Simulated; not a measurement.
This script for a relaxation of cell and ions of CsK₂TlF₆, space group Fm-3m with the DFT code, driven from Python holds a mistake.

Contents of `csk2tlf6.extxyz`:
```text
10
Lattice="0.0 4.961233 4.961233 4.961233 0.0 4.961233 4.961233 4.961233 0.0" Properties=species:S:1:pos:R:3 pbc="T T T"
K     7.44184950    7.44184950    7.44184950
K     2.48061650    2.48061650    2.48061650
Cs    4.96123300    4.96123300    4.96123300
Tl    0.00000000    0.00000000    0.00000000
F     2.19356948    4.96123300    4.96123300
F     4.96123300    4.96123300    2.19356948
F     7.72889652    4.96123300    4.96123300
F     4.96123300    2.19356948    4.96123300
F     4.96123300    7.72889652    4.96123300
F     4.96123300    4.96123300    7.72889652
```

The script, `vcrelax_csk2tlf6.py`:
```python
"""Relax cell and ions of CsK2TlF6."""

from pathlib import Path
import logging
import sys

import dft as az
import matplotlib.pyplot as plt
import numpy as np

logging.basicConfig(stream=sys.stdout, format="%(levelname)s:%(name)s:%(message)s")
logger = logging.getLogger("csk2tlf6")
logger.setLevel(logging.INFO)

params = {
    "functional": "pbesol",
    "vdw": "D3(BJ)",
    "filling": "fixed",
    "force_tol": -0.01,
}

def edges_and_angles(cell):
    cell = np.asarray(cell)
    a, b, c = np.linalg.norm(cell, axis=1)
    cosines = cell[1] @ cell[2] / (b * c), cell[0] @ cell[2] / (a * c), cell[0] @ cell[1] / (a * b)
    return (a, b, c, *np.degrees(np.arccos(cosines)))

xtal = az.Crystal.from_extxyz("csk2tlf6.extxyz")

# a pressure is positive in compression
calc = xtal.calculation()
calc = calc.functional(params["functional"], dispersion=params["vdw"])
calc = calc.pseudopotentials("paw")
calc = calc.basis(18 * az.Ha)
calc = calc.kpoints(3)
calc = calc.occupations(params["filling"])
calc = calc.relax(max_steps=30, force_tolerance=params["force_tol"], pressure=1)
calc = calc.density()
calc = calc.potential()
calc = calc.electron_localization_function()
calc = calc.output_files(volumetric_format="npy")
calc = calc.band_table()
steps = []


def follow(event):
    if event["event"] != "relax_step":
        return
    row = event["data"]
    steps.append(row)
    logger.info(f"step {row['step']:3d}  E = {row['lagrangian_ev']:.5f} eV  Fmax = {row['allowed_force_max_ev_ang']:.4f} eV/A  P = {row['pressure_gpa']:.3f} GPa")


outcome = calc.session().plan(threads=1).execute(on_event=follow)
data = outcome.report

first, last = steps[0], steps[-1]
symbols = [site.symbol for site in outcome.lattice.sites]
logger.info(f"energy gained {first['lagrangian_ev'] - last['lagrangian_ev']:.4f} eV in {len(steps) - 1} steps")
for label, vectors in (("before", first["cell_ang"]), ("after", outcome.lattice.cell_ang)):
    print(label, "a b c (A) {:.4f} {:.4f} {:.4f}  angles {:.2f} {:.2f} {:.2f}".format(*edges_and_angles(vectors)), f" V = {abs(np.linalg.det(vectors)):.3f} A^3")
print("final stress (GPa):", np.round(np.diag(data["stress_gpa"]), 3) + 0.0)

fig, (top, bottom) = plt.subplots(2, 1, sharex=True, figsize=(4.5, 4))
top.plot([s["lagrangian_ev"] - last["lagrangian_ev"] for s in steps], "o-")
top.set_ylabel("E - E(final) (eV)")
bottom.semilogy([max(s["allowed_force_max_ev_ang"], 1e-6) for s in steps], "s-")
bottom.set(xlabel="step", ylabel="largest force (eV/A)")
fig.tight_layout()
fig.savefig("relax.png", dpi=100)

moved = np.linalg.norm(np.array(last["positions_ang"]) - np.array(first["positions_ang"]), axis=1)
print("displacement by atom (A):", " ".join(f"{s}:{d:.3f}" for s, d in zip(symbols, moved)))

logger.info("relaxed fractional positions")
for site in outcome.lattice.sites:
    print(f"  {site.symbol:2s}", " ".join(f"{v % 1:8.5f}" for v in np.round(site.position_frac, 5)))

logger.info("atom   start x y z (A)              end x y z (A)")
for symbol, a, b in zip(symbols, first["positions_ang"], last["positions_ang"]):
    print(f"{symbol:3s}", " ".join(f"{v:8.4f}" for v in a), "  ", " ".join(f"{v:8.4f}" for v in b))

for key in ("converged", "n_iterations", "n_electrons", "n_kpoints", "n_pw", "n_symmetry_ops", "free_energy_ev", "fermi_energy_ev"):
    logger.info(f"{key:18s} {data[key]}")

folder = Path(outcome.write_results("fields"))
logger.info("densities in e/A^3, potentials in eV, ELF without unit")
for name in sorted(p.name for p in folder.glob("*.npy")):
    field = np.load(folder / name)
    logger.info(f"{name:16s} {str(field.shape):16s} min {field.min():10.4f}  mean {field.mean():10.4f}  max {field.max():10.4f}")

# band edges over the mesh points; the true edges can lie between them
levels = np.array(data["eigenvalues_ev"])
filled = round(data["n_electrons"] / 2)
top, bottom = levels[:, filled - 1], levels[:, filled]
print("top of band", filled, "at k =", data["kpoints_frac"][top.argmax()], f"{top.max():.4f} eV")
print("bottom of band", filled + 1, "at k =", data["kpoints_frac"][bottom.argmin()], f"{bottom.min():.4f} eV")
logger.info(f"gap by band count {bottom.min() - top.max():.3f} eV, least direct gap {(bottom - top).min():.3f} eV")
```

```console
$ python vcrelax_csk2tlf6.py
Traceback (most recent call last):
  File "vcrelax_csk2tlf6.py", line 54, in <module>
    outcome = calc.session().plan(threads=1).execute(on_event=follow)
              ~~~~~~~~~~~~^^
  ...
dft.RefusalError: invalid value for `relax.f_tol`: must be finite and > 0; got -0.01 eV/Å
```
(Library frames cut from the traceback.)

What is wrong, and how is it mended?

The fault: force tolerance negative. The change:

```diff
--- before
+++ after
@@ -18,3 +18,2 @@
     "filling": "fixed",
-    "force_tol": -0.01,
 }
@@ -36,3 +35,3 @@
 calc = calc.occupations(params["filling"])
-calc = calc.relax(max_steps=30, force_tolerance=params["force_tol"], pressure=1)
+calc = calc.relax(max_steps=30, pressure=1)
 calc = calc.density()
```

After the fix:

```console
$ python vcrelax_csk2tlf6.py
INFO:csk2tlf6:step   1  E = -24723.50981 eV  Fmax = 0.1917 eV/A  P = -2.290 GPa
INFO:csk2tlf6:step   2  E = -24723.52902 eV  Fmax = 0.4006 eV/A  P = 1.625 GPa
INFO:csk2tlf6:step   3  E = -24723.59925 eV  Fmax = 0.3971 eV/A  P = 1.495 GPa
INFO:csk2tlf6:step   4  E = -24723.62346 eV  Fmax = 0.0161 eV/A  P = 0.859 GPa
INFO:csk2tlf6:step   5  E = -24723.61979 eV  Fmax = 0.0004 eV/A  P = 0.992 GPa
INFO:csk2tlf6:step   6  E = -24723.61896 eV  Fmax = 0.0004 eV/A  P = 0.997 GPa
INFO:csk2tlf6:energy gained 0.1091 eV in 5 steps
before a b c (A) 7.0162 7.0162 7.0162  angles 60.00 60.00 60.00  V = 244.230 A^3
after a b c (A) 6.7738 6.7738 6.7738  angles 60.00 60.00 60.00  V = 219.776 A^3
final stress (GPa): [0.997 0.997 0.997]
displacement by atom (A): K:0.445 K:0.148 Cs:0.297 Tl:0.000 F:0.247 F:0.247 F:0.382 F:0.247 F:0.382 F:0.382
INFO:csk2tlf6:relaxed fractional positions
  K   0.75000  0.75000  0.75000
  K   0.25000  0.25000  0.25000
  Cs  0.50000  0.50000  0.50000
  Tl  0.00000  0.00000  0.00000
  F   0.77600  0.22400  0.22400
  F   0.22400  0.22400  0.77600
  F   0.22400  0.77600  0.77600
  F   0.22400  0.77600  0.22400
  F   0.77600  0.22400  0.77600
  F   0.77600  0.77600  0.22400
INFO:csk2tlf6:atom   start x y z (A)              end x y z (A)
K     7.4418   7.4418   7.4418      7.1847   7.1847   7.1847
K     2.4806   2.4806   2.4806      2.3949   2.3949   2.3949
Cs    4.9612   4.9612   4.9612      4.7898   4.7898   4.7898
Tl    0.0000   0.0000   0.0000      0.0000  -0.0000  -0.0000
F     2.1936   4.9612   4.9612      2.1458   4.7898   4.7898
F     4.9612   4.9612   2.1936      4.7898   4.7898   2.1458
F     7.7289   4.9612   4.9612      7.4338   4.7898   4.7898
F     4.9612   2.1936   4.9612      4.7898   2.1458   4.7898
F     4.9612   7.7289   4.9612      4.7898   7.4338   4.7898
F     4.9612   4.9612   7.7289      4.7898   4.7898   7.4338
INFO:csk2tlf6:converged          True
INFO:csk2tlf6:n_iterations       5
INFO:csk2tlf6:n_electrons        82.0
INFO:csk2tlf6:n_kpoints          4
INFO:csk2tlf6:n_pw               5329
INFO:csk2tlf6:n_symmetry_ops     48
INFO:csk2tlf6:free_energy_ev     -24723.618961460834
INFO:csk2tlf6:fermi_energy_ev    1.6388342173956727
INFO:csk2tlf6:densities in e/A^3, potentials in eV, ELF without unit
INFO:csk2tlf6:elf.npy          (50, 50, 50)     min     0.0000  mean     0.2511  max     0.8971
INFO:csk2tlf6:rho.npy          (50, 50, 50)     min    -0.0673  mean     0.3731  max    13.8124
INFO:csk2tlf6:v_es.npy         (50, 50, 50)     min   -48.6058  mean     2.9239  max     8.9545
INFO:csk2tlf6:v_tot.npy        (50, 50, 50)     min   -78.2492  mean    -5.1262  max     5.7194
top of band 41 at k = [0.0, 0.3333333333333333, -0.33333333333333337] 1.6388 eV
bottom of band 42 at k = [0.0, 0.0, 0.0] 5.2099 eV
INFO:csk2tlf6:gap by band count 3.571 eV, least direct gap 4.259 eV
```

What to keep in mind:
- Total energies depend on the potentials; only differences at equal settings carry meaning. A total without «per atom» is that of the cell as typed.
- Along an axis with an odd division the mesh misses the point at one half; a gap read on a finite mesh is an upper bound on this functional's gap.
- Part of the cell is held or a pressure is applied, so the end point needn't be the zero-pressure lattice.
- At a fixed pressure a relaxation lowers the enthalpy F + PV, while F alone can rise.
- The Fermi level of a run with fixed occupations marks the highest occupied state on its mesh, not mid-gap.
- An absolute Fermi energy rests on an arbitrary zero of the periodic potential and has no direct meaning.
- Energies along a relaxation are free energies. Rows at an unchanged volume are solved on a plane-wave basis chosen afresh for that cell, so the energy jumps there and such rows are no steps of the walk.
- Edges and angles are those of the cell as typed, here a primitive one, not of the conventional cell.
- Symmetry holds the cell in this phase, whether or not it is the stable one at this pressure.
- The fields are valence quantities on the plane-wave grid; their values near the nuclei depend on the potentials.
- This cell is a computed structure, which may not be the phase found in nature.
- Levels are Kohn-Sham eigenvalues on this mesh, without spin-orbit coupling.
- Finished in 23 s on 1 thread of Intel(R) Xeon(R) Platinum 8375C CPU @ 2.90GHz (Ice Lake), with other jobs on the host, peak memory 0.7 GiB.

(Lines on the test bed's own set-up are left out of the output.)
